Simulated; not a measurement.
# C: a line through a two-coordinate scan

How does the energy of C (P6_3/mmc, No. 194; 12 atoms in the cell) vary with slide along a2, at slide along a1 = 0.000?

A COD entry behind a cell of this session may itself be a prediction, so a difference from it is no test against experiment.

Computed with an electronic-structure code (DFT PBE, scalar-relativistic, plane waves, PAW, unless a step's input says otherwise).

1 further run of the same task is left out (set aside as unsound or not needed). Runs told in other sessions of the task aren't counted.

## Step 1: The starting structure

It takes space group P6_3/mmc (No. 194, hexagonal). Conventional cell: a = 2.512 Å, b = 2.512 Å, c = 4.180 Å, α = 90.00°, β = 90.00°, γ = 120.00°. C (site symmetry 3m) is surrounded by 4 C at 1.54 to 1.57 Å.

Structure file:

```xyz
4
Lattice="2.5116 0.0000 0.0000 -1.2558 2.1751 0.0000 0.0000 0.0000 4.1803" Properties=species:S:1:pos:R:3 pbc="T T T"
C     0.0000    1.4501    0.2622
C     1.2558    0.7250    2.3524
C     0.0000    1.4501    1.8279
C     1.2558    0.7250    3.9181
```

It is the result of an earlier relaxation at this level (volume 5.71 Å³/atom; gap on the mesh: 3.36 eV).

## Step 2: What is varied

Gamma surface: rigid slide across a plane, one fault a cell; the plane is (0 0 1) of the conventional cell.

The axes are (1) slide along a1: 12 values from 0.000 to 0.917, periodic; (2) slide along a2: 12 values from 0.000 to 0.917, periodic.

Nothing else is relaxed (rigid halves, spacing across the cut fixed). Energies count from the perfect crystal. Points are written as (first, second).

The two vectors of the plane (Å): (-2.512, 0.000, 0.000); (-1.256, -2.175, 0.000).

## Step 3: Grid point (0/12, 1/12) of the map's two axes

Input file input.yaml:

```yaml
crystal:
  lattice:
    - [-2.5116408858, 0.0, 0.0]
    - [-1.2558204429, -2.1751448123, 0.0]
    - [-0.1046517036, -0.1812620677, 12.5408847025]
  atoms:
    - { symbol: C, position: [0.3333333333, 0.2690907942, 0.7709104696] }
    - { symbol: C, position: [0.3333333333, 0.3246463498, 0.104243803] }
    - { symbol: C, position: [0.3333333333, 0.296868572, 0.4375771363] }
    - { symbol: C, position: [0.6666666667, 0.5885352386, 0.9375771363] }
    - { symbol: C, position: [0.6666666667, 0.6440907942, 0.2709104696] }
    - { symbol: C, position: [0.6666666667, 0.6163130164, 0.604243803] }
    - { symbol: C, position: [0.3333333333, 0.2586869836, 0.895756197] }
    - { symbol: C, position: [0.3333333333, 0.3142425391, 0.2290895304] }
    - { symbol: C, position: [0.3333333333, 0.2864647614, 0.5624228637] }
    - { symbol: C, position: [0.6666666667, 0.6614647614, 0.0624228637] }
    - { symbol: C, position: [0.6666666667, 0.6336869836, 0.395756197] }
    - { symbol: C, position: [0.6666666667, 0.6059092058, 0.7290895304] }
basis:
  ecutwfc: 520.0
kpoints:
  mp_grid: { grid: [10, 10, 2] }
hamiltonian:
  xc: pbe
  pseudopotentials: { kind: paw, paw: { folder: soft_1 } }
scf:
  occupations: { method: gaussian, width: 0.05 }
output:
  forces: true
  stress: true
  eigenvalues: true
  write_density: true
  write_potential: true
  elf: true
  volumetric_format: npy
```

Launch:

```bash
> dft run input.yaml --threads 2 --pin off --max-ram 4096MiB --backend cpu --events-out ev --progress --plain --runs-dir out
```

What it wrote, cut to the lines that bear on the results:

```text
Warning: RAYON_NUM_THREADS=2 ignored (pool sized by the plan → 2); use --threads N
[...]
Pseudopotentials: kind: paw
Pseudopotential: C, paw, valence charge 4, recommended cutoff 420 eV (normal), <dir>
Functional definition: PBE
[...]
Crystal: 12 atoms, lattice volume = 68.513 Å³
Basis set: ecut = 520 eV, 1859 PW (Γ), exchange–correlation on 40×40×192 points (8 copies of the dense FFT grid, shifted against one another)
Bands: 36, of which v1, the nominal top of the filled ones, is band 24 counted from 1 (23 counted from 0)
Symmetry: 2 space group operations
Space group: C2 (ITA 5), of the structure as read, at distance tolerance 4.1e-5 Å
k-points: 62 of 200 (time reversal used)
[...]
E sigma→0 (E₀):  -3009.250913 eV
Fermi energy:    15.287819 eV
[...]
--- Forces (eV/Å), atoms counted from 1 ---
  atom   1  C     -0.05860508    -0.11605824    -0.02037967
  atom   2  C      0.03512919    -0.01518232    -0.00369872
  atom   3  C     -0.00007550    -0.00038684    -0.00125050
  atom   4  C     -0.74445857    -1.19819460     0.01197663
  atom   5  C      0.00222083     0.00406938    -0.00235560
  atom   6  C     -0.00379066    -0.00719451    -0.00267420
  atom   7  C      0.03071287    -0.02283161     0.00369872
  atom   8  C      0.07120685     0.10878261     0.02037967
[...]
--- Stress (GPa, compression-positive) ---
        0.000977      -0.319792       3.629169
       -0.319792      -0.368287       6.285905
        3.629168       6.285904       0.212185
  P = ⅓ Tr σ = -0.0517 GPa (-0.517 kbar)
--- Band table (eV; the first three rows and the last of 62) ---
[...]
```

Wall time 5.5 s (2 threads of Intel Xeon 6975P-C (Granite Rapids), shared host); peak memory 0.47 GiB.

The maps below are laid out on this run's own conventional cell (a, b, c = 2.512, 4.350, 12.543 Å).

Density in a lattice plane of the grid's cell (edges 4.35 and 12.54 Å, at 0.019 of the third edge), which holds C.

Ten even steps from '0' (0.07 e/Å³) to '9' (1.71 e/Å³):
```
01895431
02677992
00002861
00123971
02998992
01793210
01682000
02997761
01345981
00002750
01345981
02998761
01682000
01793210
02899982
00123971
00002861
01678992
01895431
00572000
```
Columns run along the first of these edges and rows up along the second, over one cell in 8 and 20 even steps from the bottom left corner. Atoms in the plane (fractional): C at (0.67, 0.77), C at (0.67, 0.10), C at (0.67, 0.44), C at (0.33, 0.94), C at (0.33, 0.27), C at (0.33, 0.60), C at (0.67, 0.90), C at (0.67, 0.23), C at (0.67, 0.56), C at (0.33, 0.06), C at (0.33, 0.40), C at (0.33, 0.73).

ELF in the same plane.

Ten even steps from ' ' (0.02) to '@' (0.94):
```
  --==::%%++**::
  --##++@@..====
    ....==%%##::
  ..----**++**::
  ==**--@@--**==
  ::**++**----..
  ::%%%%==....  
  ====..@@++**--
  ::++++%%..----
        --@@%%..
  ::++++%%..----
  ==--..@@++**--
  ::%%%%==....  
  ::++++**----..
  ==++--@@--++==
  ..----**++++::
    ....==%%%%::
  --**++@@..--==
  ----..%%++++::
  ..%%@@--      
```
Columns run along the first of these edges and rows up along the second, over one cell in 8 and 20 even steps from the bottom left corner. Atoms in the plane (fractional): C at (0.67, 0.77), C at (0.67, 0.10), C at (0.67, 0.44), C at (0.33, 0.94), C at (0.33, 0.27), C at (0.33, 0.60), C at (0.67, 0.90), C at (0.67, 0.23), C at (0.67, 0.56), C at (0.33, 0.06), C at (0.33, 0.40), C at (0.33, 0.73).

Both are smooth fields of the valence electrons: close to the nuclei they are not physical.

The highest ELF values outside the cores: 0.95 on the C–C line, 0.8 Å from C.

That is 0.48 J/m² from the zero.

## Step 4: Changing settings: preconditioner kerker, ecutwfc left out

input.yaml, as its differences from that of step 3:

```diff
@@ -18,4 +18,2 @@
     - { symbol: C, position: [0.6666666667, 0.6059092058, 0.7290895304] }
-basis:
-  ecutwfc: 520.0
 kpoints:
@@ -27,9 +25,6 @@
   occupations: { method: gaussian, width: 0.05 }
+  mixing: { preconditioner: kerker }
 output:
   forces: true
+  eigenvalues: true
   stress: true
-  eigenvalues: true
-  write_density: true
-  write_potential: true
-  elf: true
-  volumetric_format: npy
```

Launch:

```bash
> dft run input.yaml --threads 2 --pin off --max-ram 4096MiB --backend cpu --events-out ev --progress --plain --runs-dir out
```

What it wrote, cut to the lines that bear on the results:

```text
Warning: RAYON_NUM_THREADS=2 ignored (pool sized by the plan → 2); use --threads N
[...]
Pseudopotentials: kind: paw
Pseudopotential: C, paw, valence charge 4, recommended cutoff 420 eV (normal), <dir>
Functional definition: PBE
[...]
Crystal: 12 atoms, lattice volume = 68.513 Å³
Basis set: ecut = 420 eV, 1347 PW (Γ), exchange–correlation on 36×36×180 points (8 copies of the dense FFT grid, shifted against one another)
[...]
  atom   5  C      0.00224415     0.00402506    -0.00193681
  atom   6  C     -0.00376163    -0.00722362    -0.00219256
  atom   7  C      0.03071456    -0.02264293     0.00354331
  atom   8  C      0.07117868     0.10879518     0.02010582
[...]
--- Stress (GPa, compression-positive) ---
       -0.018694      -0.319503       3.628522
       -0.319503      -0.387624       6.284784
        3.628521       6.284783       0.222278
  P = ⅓ Tr σ = -0.0613 GPa (-0.613 kbar)
--- Band table (eV; the first three rows and the last of 62) ---
[...]
```

Run time: 3.2 s. Hardware: 2 threads of Intel Xeon 6975P-C (Granite Rapids), shared host; peak memory 0.43 GiB.

| run | ending | energy change | pressure (GPa) | gap (eV) | force (eV/Å) | cycles | time |
| --- | --- | --- | --- | --- | --- | --- | --- |
| step 3 | converged | 0 | -0.1 | 3.53 | 1.41 | 7 | 5.5 s |
| variant | converged | +1.7 meV/atom | -0.1 | 3.53 | 1.41 | 8 | 3.2 s |

Changing the mixing and cutoff moves the energy by +1.7 meV/atom. Mixing only sets the path, so the shift comes from the other change.

(Part 1 of 3 ends here.)
